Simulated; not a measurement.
# FH₃N₂OW: one molecule under many settings

How do the results and run time of FH₃N₂OW respond when the settings are drawn wide?

The runs use an electronic-structure code, Gaussian basis; the settings change from run to run.

### Step 1. The molecule

An earlier PBE0-D4 in a triple-zeta def2 set relaxation fixed the geometry. W takes a core potential in def2 sets; no spin-orbit term is included.

SMILES `[NH]=[W](=[NH])([OH])[F]`, 8 atoms, charge 0, spin multiplicity 1.

Atoms are counted from 1 here; the program's logs count them from 0.

Bond lengths: N1–W2 1.746 Å, N1–H6 1.008 Å, W2–N3 1.743 Å, W2–O4 1.894 Å, W2–F5 1.875 Å, N3–H7 1.007 Å, O4–H8 0.960 Å. Angles: W2–N1–H6 154.4°, N1–W2–N3 111.4°, N1–W2–O4 108.2°, N1–W2–F5 108.4°, N3–W2–O4 107.2°, N3–W2–F5 108.8°, O4–W2–F5 112.9°, W2–N3–H7 158.3°, W2–O4–H8 120.6°.

### Step 2. r2SCAN0/def2-mTZVPP

This run has charge -1, multiplicity 2, a grid of angular degree 47, D4 dispersion.

in.yaml reads:

```yaml
crystal:
  periodic: [false, false, false]
  atoms:
    - {symbol: N, position_ang: [-1.093974, 0.980838, 0.453542]}
    - {symbol: W, position_ang: [0.105807, 0.043627, -0.400676]}
    - {symbol: N, position_ang: [1.636995, 0.059313, 0.432406]}
    - {symbol: O, position_ang: [-0.482379, -1.756174, -0.459253]}
    - {symbol: F, position_ang: [0.338132, 0.791377, -2.104535]}
    - {symbol: H, position_ang: [-1.420906, 1.575992, 1.198363]}
    - {symbol: H, position_ang: [2.311912, 0.283674, 1.145067]}
    - {symbol: H, position_ang: [-1.395598, -1.978647, -0.264914]}
basis:
  gaussian: {orbitals: def2-mTZVPP, final_grid: {core_spheres: 20, valence_spheres: 16, degree: 47}}
total_charge: -1
magnetization: {spin_polarized: true, initial_magnetization: 1}
hamiltonian: {xc: {name: r2SCAN0}, dispersion: d4}
output: {forces: true}
```

The run is started by

```
$ dft run in.yaml --threads 4 --pin off --events-out ev --progress --plain --max-ram 10444MiB
```

What it wrote, shortened:

```text
Functional definition: r2SCAN0
  name "r2SCAN0"
  cite "Bursch, Neugebauer, Ehlert & Grimme, J. Chem. Phys. 156, 134105 (2022) doi:10.1063/5.0086040"
  cite "Furness, Kaplan, Ning, Perdew & Sun, J. Phys. Chem. Lett. 11, 8208 (2020) doi:10.1021/acs.jpclett.0c02405"
  cite "Furness, Kaplan, Ning, Perdew & Sun, J. Phys. Chem. Lett. 11, 9248 (2020) doi:10.1021/acs.jpclett.0c03077"
  parent r2scan
[...]
1189 factors; their error is unknown
[...]
mean field -9618.34363041 eV, -353.4676088703 hartree, gradient 1.1e-5 eV, S^2 0.755708; 6 other end points of the search recorded, 0 dependent functions left out
[...]
reference -9618.34364057 eV, -353.4676092433 hartree; 25, 24 occupied and 122, 123 virtual orbitals, 1189 factors
Total energy: -9618.40230084 eV, -353.4697649688 hartree
Atom 0 at    -1.093974     0.980838     0.453542 Å, force    -3.068283     1.679633     1.051279 eV/Å
Atom 1 at     0.105807     0.043627    -0.400676 Å, force     0.501708     1.276532     1.197165 eV/Å
Atom 2 at     1.636995     0.059313     0.432406 Å, force     3.363628    -0.539725     1.088847 eV/Å
Atom 3 at    -0.482379    -1.756174    -0.459253 Å, force    -1.436567    -3.443268    -0.322061 eV/Å
Atom 4 at     0.338132     0.791377    -2.104535 Å, force     0.266899     1.039593    -2.648112 eV/Å
Atom 5 at    -1.420906     1.575992     1.198363 Å, force     0.233168    -0.218451    -0.231350 eV/Å
Atom 6 at     2.311912     0.283674     1.145067 Å, force    -0.330096    -0.042920    -0.215845 eV/Å
Atom 7 at    -1.395598    -1.978647    -0.264914 Å, force     0.469542     0.248607     0.080076 eV/Å
Dipole moment:    -0.228714    -0.020891     0.283974 e Å
```

Wall time 18 s (4 threads of Arm Neoverse V2, shared host); peak memory 0.59 GiB.

Largest force 3.745 eV/Å, ⟨S²⟩ 0.756.

### Step 3. wPBEh/def2-TZVPP

Options: atoms shaken by 0.03 Å, high accuracy.

in.yaml reads:

```yaml
crystal:
  periodic: [false, false, false]
  atoms:
    - {symbol: N, position_ang: [-1.084590, 1.010951, 0.470755]}
    - {symbol: W, position_ang: [0.070409, 0.077250, -0.423542]}
    - {symbol: N, position_ang: [1.609572, 0.080285, 0.453187]}
    - {symbol: O, position_ang: [-0.467981, -1.748922, -0.452718]}
    - {symbol: F, position_ang: [0.334967, 0.752499, -2.141069]}
    - {symbol: H, position_ang: [-1.407565, 1.603744, 1.223485]}
    - {symbol: H, position_ang: [2.274042, 0.261430, 1.170875]}
    - {symbol: H, position_ang: [-1.418366, -1.956805, -0.286969]}
basis:
  gaussian: {orbitals: def2-TZVPP}
hamiltonian: {xc: {name: wPBEh}}
accuracy: high
```

Launched as before.

What it wrote, shortened:

```text
Functional definition: wPBEh
  name "wPBEh"
  cite "Heyd, Scuseria & Ernzerhof, J. Chem. Phys. 118, 8207 (2003) doi:10.1063/1.1564060"
  cite "Krukau, Vydrov, Izmaylov & Scuseria, J. Chem. Phys. 125, 224106 (2006) doi:10.1063/1.2404663"
  cite "Heyd & Scuseria, J. Chem. Phys. 120, 7274 (2004) doi:10.1063/1.1668634"
  cite "Ernzerhof & Perdew, J. Chem. Phys. 109, 3313 (1998) doi:10.1063/1.476928"
  cite "Perdew, Burke & Ernzerhof, Phys. Rev. Lett. 77, 3865 (1996) doi:10.1103/PhysRevLett.77.3865"
  parent pbe
[...]
3772 factors; integrals over basis functions are off by at most 3.9e-8 eV
105 factors; integrals over basis functions are off by at most 1.4e-9 eV
[...]
mean field -9618.35506369 eV, -353.4680290355 hartree, gradient 1.6e-8 eV, S^2 0.000000; 0 other end points of the search recorded, 0 dependent functions left out
reference -9618.35506769 eV, -353.4680291825 hartree; 24, 24 occupied and 198, 198 virtual orbitals, 3772 factors
Total energy: -9618.35506769 eV, -353.4680291825 hartree
```

Run time: 14 s. Hardware: 4 threads of Arm Neoverse V2, shared host; peak memory 1.4 GiB.

### Step 4. r2SCAN0/ANO-RCC-VTZP

Set apart from the defaults: atoms shaken by 0.08 Å, finite nuclei, high accuracy.

in.yaml reads:

```yaml
crystal:
  periodic: [false, false, false]
  atoms:
    - {symbol: N, position_ang: [-1.057859, 1.007662, 0.547512]}
    - {symbol: W, position_ang: [0.125575, 0.136362, -0.331325]}
    - {symbol: N, position_ang: [1.602549, 0.149057, 0.421095]}
    - {symbol: O, position_ang: [-0.449636, -1.836292, -0.514792]}
    - {symbol: F, position_ang: [0.261557, 0.743449, -2.003409]}
    - {symbol: H, position_ang: [-1.474484, 1.571747, 1.197514]}
    - {symbol: H, position_ang: [2.162213, 0.176637, 1.189847]}
    - {symbol: H, position_ang: [-1.346684, -1.913742, -0.239252]}
basis:
  gaussian: {orbitals: ANO-RCC-VTZP, nuclear_model: gaussian}
hamiltonian: {xc: {name: r2SCAN0}}
accuracy: high
output: {forces: true}
```

Same command.

What it wrote, shortened:

```text
Functional definition: r2SCAN0
  name "r2SCAN0"
  cite "Bursch, Neugebauer, Ehlert & Grimme, J. Chem. Phys. 156, 134105 (2022) doi:10.1063/5.0086040"
  cite "Furness, Kaplan, Ning, Perdew & Sun, J. Phys. Chem. Lett. 11, 8208 (2020) doi:10.1021/acs.jpclett.0c02405"
  cite "Furness, Kaplan, Ning, Perdew & Sun, J. Phys. Chem. Lett. 11, 9248 (2020) doi:10.1021/acs.jpclett.0c03077"
  parent r2scan
[...]
5004 factors; integrals over basis functions are off by at most 5.3e-9 eV
[...]
mean field -447074.03601595 eV, -16429.6677859204 hartree, gradient 2.8e-8 eV, S^2 0.000000; 0 other end points of the search recorded, 0 dependent functions left out
[...]
reference -447074.03601779 eV, -16429.6677859883 hartree; 54, 54 occupied and 212, 212 virtual orbitals, 5004 factors
Total energy: -447074.03601779 eV, -16429.6677859883 hartree
Relativity: scalar
Atom 0 at    -1.057859     1.007662     0.547512 Å, force     0.189773    -0.757457    -1.134986 eV/Å
Atom 1 at     0.125575     0.136362    -0.331325 Å, force    -4.606057    -5.019237    -1.386150 eV/Å
Atom 2 at     1.602549     0.149057     0.421095 Å, force     2.391713    -0.177893     0.148319 eV/Å
Atom 3 at    -0.449636    -1.836292    -0.514792 Å, force     1.526415     3.189655     0.360509 eV/Å
Atom 4 at     0.261557     0.743449    -2.003409 Å, force     0.376103     1.203426    -2.182396 eV/Å
Atom 5 at    -1.474484     1.571747     1.197514 Å, force    -1.003752     1.450646     1.819783 eV/Å
Atom 6 at     2.162213     0.176637     1.189847 Å, force     1.928477     0.346881     2.203726 eV/Å
Atom 7 at    -1.346684    -1.913742    -0.239252 Å, force    -0.802672    -0.236020     0.171196 eV/Å
Dipole moment:    -0.142794     0.246147     0.507508 e Å
```

Wall time 7.7 min (4 threads of Arm Neoverse V2, shared host); peak memory 3.2 GiB.

Largest force 6.952 eV/Å, dipole 2.79 D.

### Step 5. wB97/def2-mTZVPP

This run has charge +1, multiplicity 2, restricted open-shell orbitals, finite nuclei.

in.yaml reads:

```yaml
crystal:
  periodic: [false, false, false]
  atoms:
    - {symbol: N, position_ang: [-1.093974, 0.980838, 0.453542]}
    - {symbol: W, position_ang: [0.105807, 0.043627, -0.400676]}
    - {symbol: N, position_ang: [1.636995, 0.059313, 0.432406]}
    - {symbol: O, position_ang: [-0.482379, -1.756174, -0.459253]}
    - {symbol: F, position_ang: [0.338132, 0.791377, -2.104535]}
    - {symbol: H, position_ang: [-1.420906, 1.575992, 1.198363]}
    - {symbol: H, position_ang: [2.311912, 0.283674, 1.145067]}
    - {symbol: H, position_ang: [-1.395598, -1.978647, -0.264914]}
basis:
  gaussian: {orbitals: def2-mTZVPP, nuclear_model: gaussian}
total_charge: 1
magnetization: {spin_polarized: false, initial_magnetization: 1}
hamiltonian: {xc: {name: wB97}}
output: {forces: true}
```

Same command.

What it wrote, shortened:

```text
Functional definition: wB97
  name "wB97"
  cite "Chai & Head-Gordon, J. Chem. Phys. 128, 084106 (2008) doi:10.1063/1.2834918"
  cite "Becke, J. Chem. Phys. 107, 8554 (1997) doi:10.1063/1.475007"
[...]
  # The coefficients of nought are those of the uniform gas.
[...]
      + integral(e_c_pw_opposite_spin*poly(b97_u_opposite, 1, cos1, cos2, cos3, cos4))
1127 factors; their error is unknown
462 factors; integrals over basis functions are off by at most 1.9e-5 eV
[...]
mean field -9612.94800539 eV, -353.2693233080 hartree, gradient 1.2e-5 eV, S^2 0.750000; 2 other end points of the search recorded, 0 dependent functions left out
[...]
reference -9612.94799756 eV, -353.2693230202 hartree; 24, 23 occupied and 123, 124 virtual orbitals, 1127 factors
Total energy: -9612.94799756 eV, -353.2693230202 hartree
Atom 0 at    -1.093974     0.980838     0.453542 Å, force     2.596924    -1.024440    -0.069086 eV/Å
Atom 1 at     0.105807     0.043627    -0.400676 Å, force    -6.358181    -1.027670    -3.926772 eV/Å
Atom 2 at     1.636995     0.059313     0.432406 Å, force     3.566678     1.121359     2.968004 eV/Å
Atom 3 at    -0.482379    -1.756174    -0.459253 Å, force     0.657002     1.641960    -0.250842 eV/Å
Atom 4 at     0.338132     0.791377    -2.104535 Å, force    -0.089910    -0.345732     0.778272 eV/Å
Atom 5 at    -1.420906     1.575992     1.198363 Å, force    -0.653371     0.414925    -0.000854 eV/Å
Atom 6 at     2.311912     0.283674     1.145067 Å, force     0.712299    -0.311762     0.296043 eV/Å
Atom 7 at    -1.395598    -1.978647    -0.264914 Å, force    -0.431441    -0.468641     0.205236 eV/Å
Dipole moment:     0.040722     0.006977     0.915231 e Å
```

It took 24 s on 4 threads of Arm Neoverse V2, shared host; peak memory 0.6 GiB.

Largest force 7.543 eV/Å.

### Step 6. SPW92/ANO-RCC-VTZP

Options: multiplicity 3, restricted open-shell orbitals, atoms shaken by 0.03 Å.

in.yaml reads:

```yaml
crystal:
  periodic: [false, false, false]
  atoms:
    - {symbol: N, position_ang: [-1.090594, 0.976873, 0.458525]}
    - {symbol: W, position_ang: [0.109061, 0.059013, -0.387411]}
    - {symbol: N, position_ang: [1.616845, 0.023891, 0.441897]}
    - {symbol: O, position_ang: [-0.474645, -1.771522, -0.441906]}
    - {symbol: F, position_ang: [0.361507, 0.807541, -2.129404]}
    - {symbol: H, position_ang: [-1.421462, 1.592201, 1.187508]}
    - {symbol: H, position_ang: [2.320463, 0.277849, 1.139470]}
    - {symbol: H, position_ang: [-1.402846, -1.952883, -0.260024]}
basis:
  gaussian: {orbitals: ANO-RCC-VTZP}
magnetization: {spin_polarized: false, initial_magnetization: 2}
hamiltonian: {xc: {name: SPW92}}
output: {forces: true}
```

The command is unchanged.

What it wrote, shortened:

```text
Functional definition: SPW92
  name "SPW92"
  cite "Dirac, Proc. Camb. Phil. Soc. 26, 376 (1930) doi:10.1017/S0305004100016108"
  cite "Slater, Phys. Rev. 81, 385 (1951) doi:10.1103/PhysRev.81.385"
  cite "Perdew & Wang, Phys. Rev. B 45, 13244 (1992) doi:10.1103/PhysRevB.45.13244"
[...]
2058 factors; their error is unknown
[...]
mean field -446804.12473581 eV, -16419.7487293279 hartree, gradient 1.1e-5 eV, S^2 2.000000; 12 other end points of the search recorded, 0 dependent functions left out
[...]
reference -446804.12482670 eV, -16419.7487326679 hartree; 55, 53 occupied and 211, 213 virtual orbitals, 2058 factors
Total energy: -446804.12482670 eV, -16419.7487326679 hartree
Relativity: scalar
Atom 0 at    -1.090594     0.976873     0.458525 Å, force    -1.850514     1.421232     2.030263 eV/Å
Atom 1 at     0.109061     0.059013    -0.387411 Å, force    -1.275734    -1.750053    -5.097817 eV/Å
Atom 2 at     1.616845     0.023891     0.441897 Å, force     3.758735     0.675554     2.749808 eV/Å
Atom 3 at    -0.474645    -1.771522    -0.441906 Å, force     0.110930     0.065723    -0.315664 eV/Å
Atom 4 at     0.361507     0.807541    -2.129404 Å, force    -0.075461    -0.208150     0.406235 eV/Å
Atom 5 at    -1.421462     1.592201     1.187508 Å, force    -0.475785     0.477365     0.086976 eV/Å
Atom 6 at     2.320463     0.277849     1.139470 Å, force     0.173750    -0.421137    -0.135826 eV/Å
Atom 7 at    -1.402846    -1.952883    -0.260024 Å, force    -0.365919    -0.260534     0.276025 eV/Å
Dipole moment:    -0.150481     0.089629     0.691785 e Å
```

Wall time 59 s (4 threads of Arm Neoverse V2, shared host); peak memory 1.2 GiB.

Largest force 5.539 eV/Å, dipole 3.43 D.

### Step 7. PBE0-DH/def2-TZVPP

Set apart from the defaults: the search for lower states set to off.

in.yaml reads:

```yaml
crystal:
  periodic: [false, false, false]
  atoms:
    - {symbol: N, position_ang: [-1.093974, 0.980838, 0.453542]}
    - {symbol: W, position_ang: [0.105807, 0.043627, -0.400676]}
    - {symbol: N, position_ang: [1.636995, 0.059313, 0.432406]}
    - {symbol: O, position_ang: [-0.482379, -1.756174, -0.459253]}
    - {symbol: F, position_ang: [0.338132, 0.791377, -2.104535]}
    - {symbol: H, position_ang: [-1.420906, 1.575992, 1.198363]}
    - {symbol: H, position_ang: [2.311912, 0.283674, 1.145067]}
    - {symbol: H, position_ang: [-1.395598, -1.978647, -0.264914]}
basis:
  gaussian: {orbitals: def2-TZVPP}
hamiltonian: {xc: {name: PBE0-DH}}
scf: {lower_state_search: off}
output: {forces: true}
```

The command is unchanged.

What it wrote, shortened:

```text
Functional definition: PBE0-DH
  name "PBE0-DH"
  cite "Brémond & Adamo, J. Chem. Phys. 135, 024106 (2011) doi:10.1063/1.3604569"
  cite "Perdew, Burke & Ernzerhof, Phys. Rev. Lett. 77, 3865 (1996) doi:10.1103/PhysRevLett.77.3865"
[...]
1422 factors; integrals over basis functions are off by at most 7.3e-4 eV
[...]
mean field -9610.17486674 eV, -353.1674123422 hartree, gradient 8.3e-6 eV, S^2 0.000000; 0 other end points of the search recorded, 0 dependent functions left out
4 core orbitals not correlated: weight in the atoms' cores, before any rotation towards them, 1.000 or more for the frozen orbitals, at most 0.000 for the correlated occupied ones
reference -9610.17488566 eV, -353.1674130375 hartree; 20, 20 occupied and 198, 198 virtual orbitals, 1422 factors
second order -48.11828927 eV of doubles, -0.00000000 eV of singles
[...]
Total energy: -9616.18967182 eV, -353.3884523518 hartree
Atom 0 at    -1.093974     0.980838     0.453542 Å, force     0.117947    -0.023578     0.012819 eV/Å
Atom 1 at     0.105807     0.043627    -0.400676 Å, force    -0.003130     0.025243    -0.012647 eV/Å
Atom 2 at     1.636995     0.059313     0.432406 Å, force    -0.101450     0.036210     0.003184 eV/Å
Atom 3 at    -0.482379    -1.756174    -0.459253 Å, force    -0.218509     0.094664     0.073065 eV/Å
Atom 4 at     0.338132     0.791377    -2.104535 Å, force    -0.026325    -0.087802     0.215995 eV/Å
Atom 5 at    -1.420906     1.575992     1.198363 Å, force     0.055619    -0.096471    -0.118572 eV/Å
Atom 6 at     2.311912     0.283674     1.145067 Å, force    -0.113016    -0.032578    -0.110960 eV/Å
Atom 7 at    -1.395598    -1.978647    -0.264914 Å, force     0.288863     0.084314    -0.062884 eV/Å
Dipole moment:    -0.254853    -0.011049     0.485262 e Å
Checks for a lower state left out: starts, cluster_reference, orbital_swaps, neighbouring_geometries, increment
```

It took 14 s on 4 threads of Arm Neoverse V2, shared host; peak memory 0.74 GiB.

Largest force 0.307 eV/Å, dipole 2.63 D.

### Step 8. B3LYP/def2-mTZVPP

Options: density fitting with def2-universal-jkfit, a point charge of -1.00 e beside it.

in.yaml, as its differences from that of step 7:

```diff
@@ -12,5 +12,3 @@
 basis:
-  gaussian: {orbitals: def2-TZVPP}
-hamiltonian: {xc: {name: PBE0-DH}}
-scf: {lower_state_search: off}
-output: {forces: true}
+  gaussian: {orbitals: def2-mTZVPP, fitting: {mean_field: def2-universal-jkfit}, point_charges: [{charge: -1.00, position_ang: [5.692, -0.865, 0.178]}]}
+hamiltonian: {xc: {name: B3LYP}}
```

Same command.

What it wrote, shortened:

```text
Functional definition: B3LYP
  name "B3LYP"
  cite "Stephens, Devlin, Chabalowski & Frisch, J. Phys. Chem. 98, 11623 (1994) doi:10.1021/j100096a001"
  cite "Becke, Phys. Rev. A 38, 3098 (1988) doi:10.1103/PhysRevA.38.3098"
  cite "Lee, Yang & Parr, Phys. Rev. B 37, 785 (1988) doi:10.1103/PhysRevB.37.785"
  cite "Vosko, Wilk & Nusair, Can. J. Phys. 58, 1200 (1980) doi:10.1139/p80-159"
[...]
589 factors; integrals over basis functions are off by at most 1.6e0 eV
[...]
mean field -9625.73333548 eV, -353.7391755226 hartree, gradient 5.0e-5 eV, S^2 0.000000; 0 other end points of the search recorded, 0 dependent functions left out
reference -9625.73356144 eV, -353.7391838263 hartree; 24, 24 occupied and 123, 123 virtual orbitals, 589 factors
Total energy: -9625.73356144 eV, -353.7391838263 hartree
```

Wall time 1.4 s (4 threads of Arm Neoverse V2, shared host).

### Step 9. PBE0/def2-TZVP

This run has atoms shaken by 0.03 Å, density fitting with def2-universal-jkfit, finite nuclei, a point charge of 0.50 e beside it, high accuracy.

in.yaml reads:

```yaml
crystal:
  periodic: [false, false, false]
  atoms:
    - {symbol: N, position_ang: [-1.082123, 0.987005, 0.517027]}
    - {symbol: W, position_ang: [0.107289, 0.040491, -0.398946]}
    - {symbol: N, position_ang: [1.694794, 0.019234, 0.462204]}
    - {symbol: O, position_ang: [-0.457435, -1.778406, -0.421155]}
    - {symbol: F, position_ang: [0.384497, 0.761999, -2.123187]}
    - {symbol: H, position_ang: [-1.423256, 1.559687, 1.175230]}
    - {symbol: H, position_ang: [2.263000, 0.245756, 1.142550]}
    - {symbol: H, position_ang: [-1.391746, -1.986383, -0.249888]}
basis:
  gaussian: {orbitals: def2-TZVP, fitting: {mean_field: def2-universal-jkfit}, nuclear_model: gaussian, point_charges: [{charge: 0.50, position_ang: [5.355, 0.396, 0.329]}]}
hamiltonian: {xc: {name: PBE0}}
accuracy: high
```

The command is unchanged.

What it wrote:

```text
Functional definition: PBE0
  name "PBE0"
  cite "Adamo & Barone, J. Chem. Phys. 110, 6158 (1999) doi:10.1063/1.478522"
  cite "Perdew, Burke & Ernzerhof, Phys. Rev. Lett. 77, 3865 (1996) doi:10.1103/PhysRevLett.77.3865"
  parent pbe
  parameter a = 0.25
  parameter kappa = 0.804
  parameter beta = 0.06672455060314922
  exchange = (1 - a)*pbe_x(kappa = kappa, mu = beta*pi^2/3) + a*exact_x
  correlation = pbe_c(beta = beta)
589 factors; integrals over basis functions are off by at most 1.6e0 eV
mean field evaluation 1: about -9591.1558 eV, gradient 1.2e2 eV
mean field evaluation 2: about -9403.8751 eV, gradient 3.1e2 eV
mean field evaluation 4: about -9614.9931 eV, gradient 3.3e1 eV
mean field evaluation 8: about -9616.9678 eV, gradient 7.3e-1 eV
mean field evaluation 16: about -9616.9692 eV, gradient 8.3e-5 eV
mean field -9616.96917939 eV, -353.4170987266 hartree, gradient 3.6e-8 eV, S^2 0.000000; 0 other end points of the search recorded, 0 dependent functions left out
reference -9616.96918235 eV, -353.4170988354 hartree; 24, 24 occupied and 158, 158 virtual orbitals, 589 factors
Total energy: -9616.96918235 eV, -353.4170988354 hartree
```

It took 3.3 s on 4 threads of Arm Neoverse V2, shared host.

### Step 10. The runs in one table

| level | charge | multiplicity | geometry | functions | energy (eV) | time |
| --- | --- | --- | --- | --- | --- | --- |
| r2SCAN0/def2-mTZVPP | -1 | 2 | relaxed | 147 | -9618.402 | 18 s |
| wPBEh/def2-TZVPP | 0 | 1 | shaken | 222 | -9618.355 | 14 s |
| r2SCAN0/ANO-RCC-VTZP | 0 | 1 | shaken | 266 | -447074.036 | 7.7 min |
| wB97/def2-mTZVPP | 1 | 2 | relaxed | 147 | -9612.948 | 24 s |
| SPW92/ANO-RCC-VTZP | 0 | 3 | shaken | 266 | -446804.125 | 59 s |
| PBE0-DH/def2-TZVPP | 0 | 1 | relaxed | 222 | -9616.190 | 14 s |
| B3LYP/def2-mTZVPP | 0 | 1 | relaxed, point charge | 147 | -9625.734 | 1.4 s |
| PBE0/def2-TZVP | 0 | 1 | shaken, point charge | 182 | -9616.969 | 3.3 s |

### Step 11. Summary of results

| quantity | value |
| --- | --- |
| runs | 8 |
| quickest | B3LYP/def2-mTZVPP, 1.4 s |
| slowest | r2SCAN0/ANO-RCC-VTZP, 7.7 min |

In words: The runs differ in state or geometry as well as level, so their energies can't be set against each other. Run time spans a factor of 344, from B3LYP/def2-mTZVPP to r2SCAN0/ANO-RCC-VTZP. The jobs differ in tasks and options as well as level. At the PBE0-D4/def2-TZVP geometry and in the same state, runs without warnings or point charges leave forces up to 0.31 eV/Å (PBE0-DH/def2-TZVPP), against 7.0 eV/Å where the atoms were moved.
